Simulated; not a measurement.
# Pb: what changed settings do, part 2 of 2

Aim: change settings of a sound input for Pb at random, sound and unsound, see how each run ends, and step back from each failure until it runs.

DFT PBE, scalar-relativistic, plane waves, PAW for the reference; the trials change it, as their inputs show.

These settings were drawn at random to show what each does; none of the numbers is a converged property of the crystal.

The input of step 2, to which the differences refer:

```yaml
crystal:
  lattice:
    - [3.4715901269, 0.0, 0.0]
    - [-1.7357950634, 3.0064852414, 0.0]
    - [0.0, 0.0, 5.99738957]
  atoms:
    - { symbol: Pb, position: [0.33333333, 0.66666667, 0.25] }
    - { symbol: Pb, position: [0.66666667, 0.33333333, 0.75] }
basis:
  ecutwfc: 420
kpoints:
  mp_grid: { grid: [6, 6, 4] }
hamiltonian:
  xc: pbe
scf:
  occupations: { method: gaussian, width: 0.1 }
output:
  forces: true
  stress: true
  eigenvalues: true
```

### 11 Trial 7

input.yaml reads:

```yaml
crystal:
  lattice:
    - [3.4715901269, 0.0, 0.0]
    - [-1.7357950634, 3.0064852414, 0.0]
    - [0.0, 0.0, 5.99738957]
  atoms:
    - { symbol: Pb, position: [0.3333333333, 0.6666666667, 0.25] }
    - { symbol: Pb, position: [0.6666666667, 0.3333333333, 0.75] }
basis:
  ecutwfc: 420
kpoints:
  mp_grid: { grid: [6, 6, 4] }
hamiltonian:
  xc: pbe
  dispersion: none
scf:
  occupations: { method: gaussian, width: 0.1 }
  max_iter: 30
  convergence: { dr2_threshold: "1e-11 eV" }
output:
  forces: true
  stress: true
  eigenvalues: true
  optics: { e_range: [0, 10], sigma: 0.2 }
relaxation: {}
```

Run with:

```bash
dft run input.yaml --threads 1 --pin off --max-ram 1331MiB --backend cpu --events-out ev --progress --plain --runs-dir out
```

Output:

```text
Error: YAML parse error: error: line 25 column 1: unknown field `relaxation`, expected one of crystal, accuracy, basis, kpoints, hamiltonian, magnetization, projection, total_charge, correlation, batch, efield, external_charges, scf, relax, neb, saddle, md, ramp, phonons, dielectric, real_time, elastic, magnetic_configurations, gw, evaluate, workflow, output, checkpoint, execution
  --> <input>:25:1
   |
23 |   eigenvalues: true
24 |   optics: { e_range: [0, 10], sigma: 0.2 }
25 | relaxation: {}
   | ^ unknown field `relaxation`, expected one of crystal, accuracy, basis, kpoints, hamiltonian, magnetization, projection, total_charge, correlation, batch, efield, external_charges, scf, relax, neb, saddle, md, ramp, phonons, dielectric, real_time, elastic, magnetic_configurations, gw, evaluate, workflow, output, checkpoint, execution
```

Run time: 0.02 s. Hardware: 1 thread, shared host; peak memory 0.05 GiB.

The program refuses the input.

### 12 Trial 7, without the unknown key

Changes to input.yaml since step 11:

```diff
@@ -24,2 +24 @@
   optics: { e_range: [0, 10], sigma: 0.2 }
-relaxation: {}
```

Run with:

```bash
dft run input.yaml --threads 1 --pin off --max-ram 1331MiB --backend cpu --events-out ev --progress --plain --runs-dir out
```

Output:

```text
Warning: RAYON_NUM_THREADS=1 ignored (pool sized by the plan → 1); use --threads N
Engine: dft, x86_64-unknown-linux-gnu
Pseudopotentials: kind: paw
Pseudopotential: Pb, paw, valence charge 14, recommended cutoff 420 eV (normal), Pb.paw
Functional definition: PBE
  parameter kappa = 0.804
  parameter beta = 0.06672455060314922
  exchange = pbe_x(kappa = kappa, mu = beta*pi^2/3)
  correlation = pbe_c(beta = beta)
Crystal: 2 atoms, lattice volume = 62.596 Å³
Basis set: ecut = 420 eV, 1215 PW (Γ), exchange–correlation on 48×48×90 points (8 copies of the dense FFT grid, shifted against one another)
Bands: 18, of which v1, the nominal top of the filled ones, is band 14 counted from 1 (13 counted from 0)
Symmetry: 24 space group operations
Space group: P63/mmc (ITA 194), of the structure as read, at distance tolerance 4.0e-5 Å
k-points: 21 of 144
Non-local potential: Pb, projectors of the file, l = 0: 2, l = 1: 2, l = 2: 2, l = 3: 2
PAW form: soft (Blöchl's): semilocal exchange-correlation on the pseudo side does not see the compensation charge
PAW one-centre angular grid: Pb, 590 points (default); XC on 64 Gauss nodes
Initial density: superposition of atomic densities (neutral atoms: chi_scale 0, normalization atom), corrected by the library's trained network
Initial wavefunctions: pseudopotential atomic-orbital guess
Functional: x = pbe(κ = 0.804, μ = 0.2195149727645171), c = pbe(β = 0.06672455060314922)
SCF iter   1: F=—  HF=-23812.719637 eV  |F-HF|=—  |Δ(HF+E_count)|=         —  Δρ=8.82e-4  dr2=5.62e-4  ethr=1.77e-3  ⟨swp⟩=6.2  Hψ=1744  notcnv=0
preconditioner: auto → Kerker (q_TF=auto, 2.386 Å⁻¹)  [metal: Δε(μ)=0.072 eV  Ē_g=16.691 eV  σ=0.100 eV  W_gap=0.38  n_scr=22 (ndim 8)  ℏωp=24.8 eV  f_vac=0.000  D(μ)=2.09/eV (n_scr^D=22)]
SCF iter   2: F=—  HF=-23812.718001 eV  |F-HF|=—  |Δ(HF+E_count)|=   1.64e-3  Δρ=6.55e-4  dr2=2.60e-4  ethr=2.01e-6  ⟨swp⟩=2.4  Hψ=846  notcnv=0
SCF iter   3: F=—  HF=-23812.718056 eV  |F-HF|=—  |Δ(HF+E_count)|=   5.49e-5  Δρ=2.33e-4  dr2=4.49e-5  ethr=9.28e-7  ⟨swp⟩=3.0  Hψ=681  notcnv=0
SCF iter   4: F=—  HF=-23812.718044 eV  |F-HF|=—  |Δ(HF+E_count)|=   1.16e-5  Δρ=1.64e-4  dr2=1.36e-5  ethr=1.60e-7  ⟨swp⟩=2.0  Hψ=434  notcnv=0
SCF iter   5: F=—  HF=-23812.718047 eV  |F-HF|=—  |Δ(HF+E_count)|=   3.00e-6  Δρ=1.82e-5  dr2=2.20e-7  ethr=4.86e-8  ⟨swp⟩=2.1  Hψ=650  notcnv=0
SCF iter   6: F=—  HF=-23812.718041 eV  |F-HF|=—  |Δ(HF+E_count)|=   5.76e-6  Δρ=6.89e-6  dr2=2.66e-8  ethr=7.85e-10  ⟨swp⟩=2.0  Hψ=460  notcnv=0
SCF iter   7: F=—  HF=-23812.718041 eV  |F-HF|=—  |Δ(HF+E_count)|=   9.65e-9  Δρ=2.06e-6  dr2=2.73e-9  ethr=9.50e-11  ⟨swp⟩=2.0  Hψ=460  notcnv=0
SCF iter   8: F=—  HF=-23812.718041 eV  |F-HF|=—  |Δ(HF+E_count)|=  9.13e-10  Δρ=7.44e-7  dr2=3.28e-10  ethr=9.76e-12  ⟨swp⟩=2.6  Hψ=665  notcnv=0
SCF iter   9: F=-23812.718041 eV  HF=-23812.718041 eV  |F-HF|=0.00e0  |Δ(HF+E_count)|=  9.46e-11  Δρ=1.09e-7  dr2=8.02e-12  ethr=1.00e-12  ⟨swp⟩=5.9  Hψ=2104  notcnv=0
SCF 1 converged in 9 iterations: F = -23812.718041 eV  dr2 = 8.02e-12
Optics k sum: 0 of 21 k-points
[...]
```

Wall time 45 s (1 thread of an x86-64 CPU, shared host).

It was stopped at the time limit.

The trial was not followed further.

### 13 Trial 8

input.yaml reads:

```yaml
crystal:
  lattice:
    - [3.5285115573, 0.0, 0.0]
    - [-1.7642557786, 3.0557806462, 0.0]
    - [0.0, 0.0, 6.0957249093]
  atoms:
    - { symbol: Pb, position: [0.3333333333, 0.6666666667, 0.25] }
    - { symbol: Pb, position: [0.6666666667, 0.3333333333, 0.75] }
basis:
  ecutwfc: "26 Ry"
kpoints:
  mp_grid: { grid: [3, 3, 1], shift: [0.25, 0.25, 0.25] }
hamiltonian:
  xc: revpbe
scf:
  occupations: { method: gaussian, width: 0.1 }
output:
  forces: false
  stress: false
  eigenvalues: true
```

Run with:

```bash
dft run input.yaml --threads 1 --pin off --max-ram 1331MiB --backend cpu --events-out ev --progress --plain --runs-dir out
```

Output, cut to the lines that bear on the results:

```text
Warning: basis.ecutwfc = 353.74802119784397 eV is below the records' recommended 420 eV, and the density's cutoff is lower with it unless basis.ecutrho_ratio is high enough to keep the records' density cutoff: compare with a run at a higher cutoff
Warning: crystal.symmetry: narrowed to the stabiliser of the k-point mesh — unitary ops 24 → 4; excluded 20 operations that carry the 3×3×1 mesh (shift [0.25, 0.25, 0.25]) neither onto itself nor onto its reverse (the run samples exactly the mesh kpoints.mp_grid names, as under [...]
Warning: RAYON_NUM_THREADS=1 ignored (pool sized by the plan → 1); use --threads N
[...]
Pseudopotentials: kind: paw
Pseudopotential: Pb, paw, valence charge 14, recommended cutoff 420 eV (normal), Pb.paw
Functional definition: revPBE
[...]
Crystal: 2 atoms, lattice volume = 65.726 Å³
Basis set: ecut = 353.74802119784397 eV, 991 PW (Γ)
Bands: 18, of which v1, the nominal top of the filled ones, is band 14 counted from 1 (13 counted from 0)
Symmetry: 4 space group operations
k-points: 6 of 9
[...]
SCF iter   1: F=—  HF=-23834.510142 eV  |F-HF|=—  |Δ(HF+E_count)|=         —  Δρ=3.96e-3  dr2=1.49e-2  ethr=1.77e-3  ⟨swp⟩=5.8  Hψ=470  notcnv=0
[...]
SCF iter   6: F=-23834.505116 eV  HF=-23834.505116 eV  |F-HF|=1.10e-8  |Δ(HF+E_count)|=   2.00e-7  Δρ=6.06e-6  dr2=2.16e-8  ethr=3.57e-10  ⟨swp⟩=4.8  Hψ=331  notcnv=0
[...]
SCF converged after 6 iterations
Free energy (F): -23834.505116 eV
[...]
E sigma→0 (E₀):  -23834.496443 eV
Entropy (-TS):   -0.017346 eV (-8.673 meV/atom)
Fermi energy:    10.076928 eV
[...]
--- Band table (eV; the first three rows and the last of 6) ---
  k-point 0: bands = ["-7.1942", "-7.1841", "-7.1752", "-7.1510", "-7.1285", "-7.1216", "-7.0725", "-7.0665", "-7.0098", "-6.9707", "-0.7325", "1.0390", "7.5905", "13.2029", "13.2204", "14.1070", "15.3699", "15.9734"]
[...]
```

It took 1.1 s on 1 thread of an x86-64 CPU, shared host; peak memory 0.27 GiB.

The run converges in 6 SCF iterations on 6 irreducible k-points: no gap on the mesh. It warns that the cutoff lies under the recommended one; that the mesh lowers the symmetry.

### 14 The trials side by side

This closing draws on all 2 parts.

| trial | keys drawn | first outcome | set back | last run, energy against the reference (per atom) | its CPU time |
| --- | --- | --- | --- | --- | --- |
| 1 | the structure, the potentials, the grid and accuracy keys | converged | none | n/a | 28 s |
| 2 | the band count, the SCF limits, the occupations, the density cutoff | converged | none | -1.38 meV | 3.2 s |
| 3 | the dispersion correction, the k-points | refused | the dispersion correction | -271 meV | 1.2 s |
| 4 | the structure, the SCF limits, the outputs asked, the spin settings | refused | the spin settings | 19.1 meV | 2.9 s |
| 5 | the structure, the k-points, the occupations | converged | none | 45.6 meV | 1.4 s |
| 6 | the wavefunction cutoff, the SCF limits, the functional | converged | none | n/a | 2 s |
| 7 | the dispersion correction, the SCF limits, the task, an unknown key | refused | an unknown key | n/a | 45 s |
| 8 | the structure, the wavefunction cutoff, the k-points, the outputs asked, the functional | converged | none | n/a | 1 s |

Of the 8 drawn inputs in this table 5 converged at once. Energies (at zero smearing) are compared only where functional, U, dispersion, potentials, charge, fields and number of atoms are the reference's. The inputs are trials, many of them unsound on purpose. Their numbers show the effect of the settings and aren't properties of the material.
